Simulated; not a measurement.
# GeCN (doublet): wB97M-V, B2PLYP, PBE-QIDH, RPA-PBE over vertical spin and charge gaps and displaced geometries, cc-pVDZ

How well do these functionals follow the top wave-function level for GeCN (doublet) over vertical spin and charge gaps and displaced geometries?

Method: cc-pVDZ, all electrons in the functionals, frozen cores in the correlation of double hybrids and RPA; program: unnamed code, Gaussian basis.

Plan: wB97M-V, B2PLYP, PBE-QIDH, RPA-PBE, at charge 0, doublet; charge 0, quartet; charge 1, singlet; charge 1, triplet; displaced geometry v1; displaced geometry v2 (not every functional at every point).

24 further runs of the same task are left out: 6 for a known fault of the program, 7 that didn't finish, 11 set aside as unsound or not needed.

## Step 1: What is computed

The geometry is a PBE0/def2-TZVP stationary point (not a proven minimum). No spin-orbit coupling is included. The filled d shell of Ge may be among the frozen orbitals whatever the setting's name suggests; the logs give the count.

3 atoms, charge 0, spin multiplicity 2.

Atoms are counted from 1 here; the program's logs count them from 0.

Bond lengths: C1–N2 1.180 Å, N2–Ge3 1.860 Å. Angles: C1–N2–Ge3 180.0°.

No dispersion term is added; wB97M-V holds VV10 nonlocal correlation.

The geometry shown and the zero of energy belong to the point charge 0, doublet. The yardstick, UCCSDT(Q), and other wave-function levels (R restricted, U unrestricted, valence and pair active spaces) come from earlier runs.

## Step 2: wB97M-V, charge 0, doublet

Contents of in.yaml:

```yaml
crystal:
  periodic: [false, false, false]
  atoms:
    - {symbol: C, position_ang: [0.000000, 0.000000, -1.406467]}
    - {symbol: N, position_ang: [0.000000, 0.000000, -0.226567]}
    - {symbol: Ge, position_ang: [0.000000, 0.000000, 1.633033]}
basis:
  gaussian: {orbitals: cc-pVDZ}
magnetization: {spin_polarized: true, initial_magnetization: 1}
hamiltonian: {xc: {name: wB97M-V}}
output: {forces: true, orbitals: {seedname: orbitals}}
```

Launch:

```bash
dft run in.yaml --threads 1 --pin off --events-out ev --progress --plain --max-ram 2393MiB
```

Log (excerpt; [...] marks lines left out):

```text
Functional definition: wB97M-V
  name "wB97M-V"
  cite "Mardirossian & Head-Gordon, J. Chem. Phys. 144, 214110 (2016) doi:10.1063/1.4952647"
  cite "Becke, J. Chem. Phys. 107, 8554 (1997) doi:10.1063/1.475007"
  cite "Vydrov & Van Voorhis, J. Chem. Phys. 133, 244103 (2010) doi:10.1063/1.3521275"
  # Of w^i u^j: cxij and so on, Table III.
[...]
  gx(w, u) = 1 - cx + cx01*u + cx10*w
  gss(w, u) = css00 + css04*u^4 + css10*w + css20*w^2 + css43*w^4*u^3
  gos(w, u) = cos00 + cos10*w + (cos20 + cos21*u)*w^2 + (cos60 + cos61*u)*w^6
[...]
      + integral(e_c_pw_mod_opposite_spin*gos(b97_w_opposite, b97_u_opposite)) + vv10(b, c)
600 factors; integrals over basis functions are off by at most 9.7e-4 eV
148 factors; integrals over basis functions are off by at most 2.4e-5 eV
[...]
mean field -59038.62108723 eV, -2169.6293071410 hartree, gradient 2.9e-5 eV, S^2 0.754034; 0 other end points of the search recorded, 0 dependent functions left out
[...]
reference -59038.62111595 eV, -2169.6293081963 hartree; 23, 22 occupied and 32, 33 virtual orbitals, 600 factors
Total energy: -59038.62111595 eV, -2169.6293081963 hartree
Atom 0 at     0.000000     0.000000    -1.406467 Å, force     0.000000     0.000000    -1.160618 eV/Å
Atom 1 at     0.000000     0.000000    -0.226567 Å, force     0.000000    -0.000000     0.813854 eV/Å
Atom 2 at     0.000000     0.000000     1.633033 Å, force    -0.000000    -0.000000     0.346764 eV/Å
Dipole moment:    -0.000000     0.000000     0.684914 e Å
```

It took 11 s on 1 thread of Arm Neoverse V1, shared host.

From the report: ⟨S²⟩ of the determinant 0.754 (pure doublet: 0.75).

## Step 3: wB97M-V, charge 0, quartet

Changes to in.yaml since step 2:

```diff
@@ -8,4 +8,4 @@
   gaussian: {orbitals: cc-pVDZ}
-magnetization: {spin_polarized: true, initial_magnetization: 1}
+magnetization: {spin_polarized: true, initial_magnetization: 3}
 hamiltonian: {xc: {name: wB97M-V}}
-output: {forces: true, orbitals: {seedname: orbitals}}
+output: {orbitals: {seedname: orbitals}}
```

Launched as before.

Log (excerpt; [...] marks lines left out):

```text
Functional definition: wB97M-V
  name "wB97M-V"
  cite "Mardirossian & Head-Gordon, J. Chem. Phys. 144, 214110 (2016) doi:10.1063/1.4952647"
  cite "Becke, J. Chem. Phys. 107, 8554 (1997) doi:10.1063/1.475007"
  cite "Vydrov & Van Voorhis, J. Chem. Phys. 133, 244103 (2010) doi:10.1063/1.3521275"
  # Of w^i u^j: cxij and so on, Table III.
[...]
  gx(w, u) = 1 - cx + cx01*u + cx10*w
  gss(w, u) = css00 + css04*u^4 + css10*w + css20*w^2 + css43*w^4*u^3
  gos(w, u) = cos00 + cos10*w + (cos20 + cos21*u)*w^2 + (cos60 + cos61*u)*w^6
[...]
      + integral(e_c_pw_mod_opposite_spin*gos(b97_w_opposite, b97_u_opposite)) + vv10(b, c)
600 factors; integrals over basis functions are off by at most 9.7e-4 eV
148 factors; integrals over basis functions are off by at most 2.4e-5 eV
[...]
mean field -59034.96633058 eV, -2169.4949973115 hartree, gradient 1.8e-5 eV, S^2 3.756959; 2 other end points of the search recorded, 0 dependent functions left out
reference -59034.96635807 eV, -2169.4949983215 hartree; 24, 21 occupied and 31, 34 virtual orbitals, 600 factors
Total energy: -59034.96635807 eV, -2169.4949983215 hartree
```

Run time: 19 s. Hardware: 1 thread of Arm Neoverse V1, shared host.

From the report: ⟨S²⟩ of the determinant 3.757 (pure quartet: 3.75).

From charge 0, doublet: +84.3 kcal/mol.

## Step 4: wB97M-V, charge 1, singlet

Changes to in.yaml since step 3:

```diff
@@ -8,4 +8,4 @@
   gaussian: {orbitals: cc-pVDZ}
-magnetization: {spin_polarized: true, initial_magnetization: 3}
+total_charge: 1
 hamiltonian: {xc: {name: wB97M-V}}
-output: {orbitals: {seedname: orbitals}}
+output: {forces: true, orbitals: {seedname: orbitals}}
```

Same command.

Log (excerpt; [...] marks lines left out):

```text
Functional definition: wB97M-V
  name "wB97M-V"
  cite "Mardirossian & Head-Gordon, J. Chem. Phys. 144, 214110 (2016) doi:10.1063/1.4952647"
  cite "Becke, J. Chem. Phys. 107, 8554 (1997) doi:10.1063/1.475007"
  cite "Vydrov & Van Voorhis, J. Chem. Phys. 133, 244103 (2010) doi:10.1063/1.3521275"
  # Of w^i u^j: cxij and so on, Table III.
[...]
  gx(w, u) = 1 - cx + cx01*u + cx10*w
  gss(w, u) = css00 + css04*u^4 + css10*w + css20*w^2 + css43*w^4*u^3
  gos(w, u) = cos00 + cos10*w + (cos20 + cos21*u)*w^2 + (cos60 + cos61*u)*w^6
[...]
      + integral(e_c_pw_mod_opposite_spin*gos(b97_w_opposite, b97_u_opposite)) + vv10(b, c)
600 factors; integrals over basis functions are off by at most 9.7e-4 eV
148 factors; integrals over basis functions are off by at most 2.4e-5 eV
[...]
mean field -59030.83799975 eV, -2169.3432839516 hartree, gradient 4.5e-5 eV, S^2 0.000000; 0 other end points of the search recorded, 0 dependent functions left out
[...]
reference -59030.83803144 eV, -2169.3432851161 hartree; 22, 22 occupied and 33, 33 virtual orbitals, 600 factors
Total energy: -59030.83803144 eV, -2169.3432851161 hartree
Atom 0 at     0.000000     0.000000    -1.406467 Å, force     0.000000     0.000000    -3.005007 eV/Å
Atom 1 at     0.000000     0.000000    -0.226567 Å, force     0.000000    -0.000000     4.616704 eV/Å
Atom 2 at     0.000000     0.000000     1.633033 Å, force    -0.000000    -0.000000    -1.611697 eV/Å
Dipole moment:    -0.000000     0.000000     0.791883 e Å
```

Run time: 5.5 s. Hardware: 1 thread of Arm Neoverse V1, shared host.

From charge 0, doublet: +179.5 kcal/mol.

## Step 5: wB97M-V, charge 1, triplet

Changes to in.yaml since step 4:

```diff
@@ -9,3 +9,4 @@
 total_charge: 1
+magnetization: {spin_polarized: true, initial_magnetization: 2}
 hamiltonian: {xc: {name: wB97M-V}}
-output: {forces: true, orbitals: {seedname: orbitals}}
+output: {orbitals: {seedname: orbitals}}
```

The command is unchanged.

Log (excerpt; [...] marks lines left out):

```text
Functional definition: wB97M-V
  name "wB97M-V"
  cite "Mardirossian & Head-Gordon, J. Chem. Phys. 144, 214110 (2016) doi:10.1063/1.4952647"
  cite "Becke, J. Chem. Phys. 107, 8554 (1997) doi:10.1063/1.475007"
  cite "Vydrov & Van Voorhis, J. Chem. Phys. 133, 244103 (2010) doi:10.1063/1.3521275"
  # Of w^i u^j: cxij and so on, Table III.
[...]
  gx(w, u) = 1 - cx + cx01*u + cx10*w
  gss(w, u) = css00 + css04*u^4 + css10*w + css20*w^2 + css43*w^4*u^3
  gos(w, u) = cos00 + cos10*w + (cos20 + cos21*u)*w^2 + (cos60 + cos61*u)*w^6
[...]
      + integral(e_c_pw_mod_opposite_spin*gos(b97_w_opposite, b97_u_opposite)) + vv10(b, c)
600 factors; integrals over basis functions are off by at most 9.7e-4 eV
148 factors; integrals over basis functions are off by at most 2.4e-5 eV
[...]
mean field -59027.72947759 eV, -2169.2290478692 hartree, gradient 2.3e-5 eV, S^2 2.039665; 0 other end points of the search recorded, 0 dependent functions left out
reference -59027.72950722 eV, -2169.2290489581 hartree; 23, 21 occupied and 32, 34 virtual orbitals, 600 factors
Total energy: -59027.72950722 eV, -2169.2290489581 hartree
```

Run time: 12 s. Hardware: 1 thread of Arm Neoverse V1, shared host.

From the report: ⟨S²⟩ of the determinant 2.040 (pure triplet: 2.00).

From charge 0, doublet: +251.2 kcal/mol.

## Step 6: wB97M-V, displaced geometry v1

Contents of in.yaml:

```yaml
crystal:
  periodic: [false, false, false]
  atoms:
    - {symbol: C, position_ang: [-0.015433, -0.009008, -1.384827]}
    - {symbol: N, position_ang: [-0.016266, -0.025151, -0.216080]}
    - {symbol: Ge, position_ang: [0.031698, 0.034159, 1.600907]}
basis:
  gaussian: {orbitals: cc-pVDZ}
magnetization: {spin_polarized: true, initial_magnetization: 1}
hamiltonian: {xc: {name: wB97M-V}}
output: {orbitals: {seedname: orbitals}}
```

Same command.

Log (excerpt; [...] marks lines left out):

```text
Functional definition: wB97M-V
  name "wB97M-V"
  cite "Mardirossian & Head-Gordon, J. Chem. Phys. 144, 214110 (2016) doi:10.1063/1.4952647"
  cite "Becke, J. Chem. Phys. 107, 8554 (1997) doi:10.1063/1.475007"
  cite "Vydrov & Van Voorhis, J. Chem. Phys. 133, 244103 (2010) doi:10.1063/1.3521275"
  # Of w^i u^j: cxij and so on, Table III.
[...]
  gx(w, u) = 1 - cx + cx01*u + cx10*w
  gss(w, u) = css00 + css04*u^4 + css10*w + css20*w^2 + css43*w^4*u^3
  gos(w, u) = cos00 + cos10*w + (cos20 + cos21*u)*w^2 + (cos60 + cos61*u)*w^6
[...]
      + integral(e_c_pw_mod_opposite_spin*gos(b97_w_opposite, b97_u_opposite)) + vv10(b, c)
600 factors; integrals over basis functions are off by at most 9.5e-4 eV
148 factors; integrals over basis functions are off by at most 2.2e-5 eV
[...]
mean field -59038.56853443 eV, -2169.6273758612 hartree, gradient 7.9e-6 eV, S^2 0.754160; 1 other end points of the search recorded, 0 dependent functions left out
reference -59038.56856294 eV, -2169.6273769090 hartree; 23, 22 occupied and 32, 33 virtual orbitals, 600 factors
Total energy: -59038.56856294 eV, -2169.6273769090 hartree
```

Run time: 47 s. Hardware: 1 thread of Arm Neoverse V1, shared host.

From the report: ⟨S²⟩ of the determinant 0.754 (pure doublet: 0.75).

From charge 0, doublet: +1.2 kcal/mol.

## Step 7: wB97M-V, displaced geometry v2

Contents of in.yaml:

```yaml
crystal:
  periodic: [false, false, false]
  atoms:
    - {symbol: C, position_ang: [0.084376, 0.005225, -1.411469]}
    - {symbol: N, position_ang: [-0.080498, 0.013599, -0.219975]}
    - {symbol: Ge, position_ang: [-0.003878, -0.018825, 1.631444]}
basis:
  gaussian: {orbitals: cc-pVDZ}
magnetization: {spin_polarized: true, initial_magnetization: 1}
hamiltonian: {xc: {name: wB97M-V}}
output: {forces: true, orbitals: {seedname: orbitals}}
```

Same command.

Log (excerpt; [...] marks lines left out):

```text
Functional definition: wB97M-V
  name "wB97M-V"
  cite "Mardirossian & Head-Gordon, J. Chem. Phys. 144, 214110 (2016) doi:10.1063/1.4952647"
  cite "Becke, J. Chem. Phys. 107, 8554 (1997) doi:10.1063/1.475007"
  cite "Vydrov & Van Voorhis, J. Chem. Phys. 133, 244103 (2010) doi:10.1063/1.3521275"
  # Of w^i u^j: cxij and so on, Table III.
[...]
  gx(w, u) = 1 - cx + cx01*u + cx10*w
  gss(w, u) = css00 + css04*u^4 + css10*w + css20*w^2 + css43*w^4*u^3
  gos(w, u) = cos00 + cos10*w + (cos20 + cos21*u)*w^2 + (cos60 + cos61*u)*w^6
[...]
      + integral(e_c_pw_mod_opposite_spin*gos(b97_w_opposite, b97_u_opposite)) + vv10(b, c)
600 factors; integrals over basis functions are off by at most 1.0e-3 eV
148 factors; integrals over basis functions are off by at most 2.4e-5 eV
[...]
mean field -59038.61274397 eV, -2169.6290005319 hartree, gradient 1.2e-9 eV, S^2 0.754461; 1 other end points of the search recorded, 0 dependent functions left out
[...]
reference -59038.61277274 eV, -2169.6290015890 hartree; 23, 22 occupied and 32, 33 virtual orbitals, 600 factors
Total energy: -59038.61277274 eV, -2169.6290015890 hartree
Atom 0 at     0.084376     0.005225    -1.411469 Å, force    -0.203856     0.014303     1.140342 eV/Å
Atom 1 at    -0.080498     0.013599    -0.219975 Å, force     0.215994    -0.010942    -1.563323 eV/Å
Atom 2 at    -0.003878    -0.018825     1.631444 Å, force    -0.012138    -0.003361     0.422980 eV/Å
Dipole moment:    -0.015544    -0.005649     0.655055 e Å
```

Run time: 46 s. Hardware: 1 thread of Arm Neoverse V1, shared host.

From the report: ⟨S²⟩ of the determinant 0.754 (pure doublet: 0.75).

From charge 0, doublet: +0.2 kcal/mol.

## Step 8: B2PLYP, charge 0, doublet

Contents of in.yaml:

```yaml
crystal:
  periodic: [false, false, false]
  atoms:
    - {symbol: C, position_ang: [0.000000, 0.000000, -1.406467]}
    - {symbol: N, position_ang: [0.000000, 0.000000, -0.226567]}
    - {symbol: Ge, position_ang: [0.000000, 0.000000, 1.633033]}
basis:
  gaussian: {orbitals: cc-pVDZ}
magnetization: {spin_polarized: true, initial_magnetization: 1}
hamiltonian: {xc: {name: B2PLYP}}
correlation: {electrons: outside_noble_gas}
```

Same command.

Log (excerpt; [...] marks lines left out):

```text
Functional definition: B2PLYP
  name "B2PLYP"
  cite "Grimme, J. Chem. Phys. 124, 034108 (2006) doi:10.1063/1.2148954"
  cite "Becke, Phys. Rev. A 38, 3098 (1988) doi:10.1103/PhysRevA.38.3098"
  cite "Lee, Yang & Parr, Phys. Rev. B 37, 785 (1988) doi:10.1103/PhysRevB.37.785"
[...]
600 factors; integrals over basis functions are off by at most 9.7e-4 eV
[...]
mean field -59025.62945516 eV, -2169.1518734684 hartree, gradient 3.2e-6 eV, S^2 0.758747; 0 other end points of the search recorded, 0 dependent functions left out
16 core orbitals not correlated: weight in the atoms' cores, before any rotation towards them, 0.998 or more for the frozen orbitals, at most 0.001 for the correlated occupied ones
reference -59025.62957517 eV, -2169.1518778789 hartree; 7, 6 occupied and 32, 33 virtual orbitals, 600 factors
second order -10.88456566 eV of doubles, -0.00000000 eV of singles
Total energy: -59028.56840790 eV, -2169.2598779897 hartree
```

Run time: 2.9 s. Hardware: 1 thread of Arm Neoverse V1, shared host.

From the report: ⟨S²⟩ of the determinant 0.759 (pure doublet: 0.75).

## Step 9: B2PLYP, charge 0, quartet

Changes to in.yaml since step 8:

```diff
@@ -8,3 +8,3 @@
   gaussian: {orbitals: cc-pVDZ}
-magnetization: {spin_polarized: true, initial_magnetization: 1}
+magnetization: {spin_polarized: true, initial_magnetization: 3}
 hamiltonian: {xc: {name: B2PLYP}}
```

Same command.

Log (excerpt; [...] marks lines left out):

```text
Functional definition: B2PLYP
  name "B2PLYP"
  cite "Grimme, J. Chem. Phys. 124, 034108 (2006) doi:10.1063/1.2148954"
  cite "Becke, Phys. Rev. A 38, 3098 (1988) doi:10.1103/PhysRevA.38.3098"
  cite "Lee, Yang & Parr, Phys. Rev. B 37, 785 (1988) doi:10.1103/PhysRevB.37.785"
[...]
600 factors; integrals over basis functions are off by at most 9.7e-4 eV
[...]
mean field -59022.17556716 eV, -2169.0249454255 hartree, gradient 6.3e-6 eV, S^2 3.864214; 2 other end points of the search recorded, 0 dependent functions left out
16 core orbitals not correlated: weight in the atoms' cores, before any rotation towards them, 0.995 or more for the frozen orbitals, at most 0.003 for the correlated occupied ones
reference -59022.17569299 eV, -2169.0249500497 hartree; 8, 5 occupied and 31, 34 virtual orbitals, 600 factors
second order -10.94756719 eV of doubles, -0.00000000 eV of singles
Total energy: -59025.13153613 eV, -2169.1335752816 hartree
```

Wall time 6.5 s (1 thread of Arm Neoverse V1, shared host).

From the report: ⟨S²⟩ of the determinant 3.864 (pure quartet: 3.75).

From charge 0, doublet: +79.3 kcal/mol.

## Step 10: B2PLYP, charge 1, singlet

Changes to in.yaml since step 9:

```diff
@@ -8,3 +8,3 @@
   gaussian: {orbitals: cc-pVDZ}
-magnetization: {spin_polarized: true, initial_magnetization: 3}
+total_charge: 1
 hamiltonian: {xc: {name: B2PLYP}}
```

The command is unchanged.

Log (excerpt; [...] marks lines left out):

```text
Functional definition: B2PLYP
  name "B2PLYP"
  cite "Grimme, J. Chem. Phys. 124, 034108 (2006) doi:10.1063/1.2148954"
  cite "Becke, Phys. Rev. A 38, 3098 (1988) doi:10.1103/PhysRevA.38.3098"
  cite "Lee, Yang & Parr, Phys. Rev. B 37, 785 (1988) doi:10.1103/PhysRevB.37.785"
[...]
600 factors; integrals over basis functions are off by at most 9.7e-4 eV
[...]
mean field -59017.95556646 eV, -2168.8698632604 hartree, gradient 5.2e-6 eV, S^2 0.000000; 0 other end points of the search recorded, 0 dependent functions left out
16 core orbitals not correlated: weight in the atoms' cores, before any rotation towards them, 0.998 or more for the frozen orbitals, at most 0.001 for the correlated occupied ones
reference -59017.95569096 eV, -2168.8698678356 hartree; 6, 6 occupied and 33, 33 virtual orbitals, 600 factors
second order -10.59434579 eV of doubles, -0.00000000 eV of singles
Total energy: -59020.81616432 eV, -2168.9749882928 hartree
```

It took 1.8 s on 1 thread of Arm Neoverse V1, shared host.

From charge 0, doublet: +178.8 kcal/mol.

## Step 11: B2PLYP, charge 1, triplet

Changes to in.yaml since step 10:

```diff
@@ -9,2 +9,3 @@
 total_charge: 1
+magnetization: {spin_polarized: true, initial_magnetization: 2}
 hamiltonian: {xc: {name: B2PLYP}}
```

Launched as before.

Log (excerpt; [...] marks lines left out):

```text
Functional definition: B2PLYP
  name "B2PLYP"
  cite "Grimme, J. Chem. Phys. 124, 034108 (2006) doi:10.1063/1.2148954"
  cite "Becke, Phys. Rev. A 38, 3098 (1988) doi:10.1103/PhysRevA.38.3098"
  cite "Lee, Yang & Parr, Phys. Rev. B 37, 785 (1988) doi:10.1103/PhysRevB.37.785"
[...]
600 factors; integrals over basis functions are off by at most 9.7e-4 eV
[...]
mean field -59015.19725804 eV, -2168.7684972955 hartree, gradient 3.2e-6 eV, S^2 2.090501; 0 other end points of the search recorded, 0 dependent functions left out
16 core orbitals not correlated: weight in the atoms' cores, before any rotation towards them, 0.997 or more for the frozen orbitals, at most 0.002 for the correlated occupied ones
reference -59015.19738201 eV, -2168.7685018514 hartree; 7, 5 occupied and 32, 34 virtual orbitals, 600 factors
second order -10.28270394 eV of doubles, -0.00000000 eV of singles
Total energy: -59017.97371208 eV, -2168.8705300994 hartree
```

It took 3.6 s on 1 thread of Arm Neoverse V1, shared host.

From the report: ⟨S²⟩ of the determinant 2.091 (pure triplet: 2.00).

From charge 0, doublet: +244.3 kcal/mol.

## Step 12: B2PLYP, displaced geometry v1

Contents of in.yaml:

```yaml
crystal:
  periodic: [false, false, false]
  atoms:
    - {symbol: C, position_ang: [-0.015433, -0.009008, -1.384827]}
    - {symbol: N, position_ang: [-0.016266, -0.025151, -0.216080]}
    - {symbol: Ge, position_ang: [0.031698, 0.034159, 1.600907]}
basis:
  gaussian: {orbitals: cc-pVDZ}
magnetization: {spin_polarized: true, initial_magnetization: 1}
hamiltonian: {xc: {name: B2PLYP}}
correlation: {electrons: outside_noble_gas}
```

The command is unchanged.

Log (excerpt; [...] marks lines left out):

```text
Functional definition: B2PLYP
  name "B2PLYP"
  cite "Grimme, J. Chem. Phys. 124, 034108 (2006) doi:10.1063/1.2148954"
  cite "Becke, Phys. Rev. A 38, 3098 (1988) doi:10.1103/PhysRevA.38.3098"
  cite "Lee, Yang & Parr, Phys. Rev. B 37, 785 (1988) doi:10.1103/PhysRevB.37.785"
[...]
600 factors; integrals over basis functions are off by at most 9.5e-4 eV
[...]
mean field -59025.58708728 eV, -2169.1503164778 hartree, gradient 8.0e-10 eV, S^2 0.759043; 2 other end points of the search recorded, 0 dependent functions left out
16 core orbitals not correlated: weight in the atoms' cores, before any rotation towards them, 0.998 or more for the frozen orbitals, at most 0.002 for the correlated occupied ones
reference -59025.58720666 eV, -2169.1503208647 hartree; 7, 6 occupied and 32, 33 virtual orbitals, 600 factors
second order -10.77788565 eV of doubles, -0.00000000 eV of singles
Total energy: -59028.49723578 eV, -2169.2572624626 hartree
```

Run time: 20 s. Hardware: 1 thread of Arm Neoverse V1, shared host.

From the report: ⟨S²⟩ of the determinant 0.759 (pure doublet: 0.75).

From charge 0, doublet: +1.6 kcal/mol.

## Step 13: B2PLYP, displaced geometry v2

Contents of in.yaml:

```yaml
crystal:
  periodic: [false, false, false]
  atoms:
    - {symbol: C, position_ang: [0.084376, 0.005225, -1.411469]}
    - {symbol: N, position_ang: [-0.080498, 0.013599, -0.219975]}
    - {symbol: Ge, position_ang: [-0.003878, -0.018825, 1.631444]}
basis:
  gaussian: {orbitals: cc-pVDZ}
magnetization: {spin_polarized: true, initial_magnetization: 1}
hamiltonian: {xc: {name: B2PLYP}}
correlation: {electrons: outside_noble_gas}
```

Same command.

Log (excerpt; [...] marks lines left out):

```text
Functional definition: B2PLYP
  name "B2PLYP"
  cite "Grimme, J. Chem. Phys. 124, 034108 (2006) doi:10.1063/1.2148954"
  cite "Becke, Phys. Rev. A 38, 3098 (1988) doi:10.1103/PhysRevA.38.3098"
  cite "Lee, Yang & Parr, Phys. Rev. B 37, 785 (1988) doi:10.1103/PhysRevB.37.785"
[...]
600 factors; integrals over basis functions are off by at most 1.0e-3 eV
[...]
mean field -59025.60018970 eV, -2169.1507979826 hartree, gradient 3.3e-9 eV, S^2 0.760079; 2 other end points of the search recorded, 0 dependent functions left out
16 core orbitals not correlated: weight in the atoms' cores, before any rotation towards them, 0.998 or more for the frozen orbitals, at most 0.001 for the correlated occupied ones
reference -59025.60030955 eV, -2169.1508023873 hartree; 7, 6 occupied and 32, 33 virtual orbitals, 600 factors
second order -11.03137238 eV of doubles, -0.00000000 eV of singles
Total energy: -59028.57878010 eV, -2169.2602591608 hartree
```

It took 11 s on 1 thread of Arm Neoverse V1, shared host.

From the report: ⟨S²⟩ of the determinant 0.760 (pure doublet: 0.75).

From charge 0, doublet: -0.2 kcal/mol.

(Continued in part 2 of 2.)
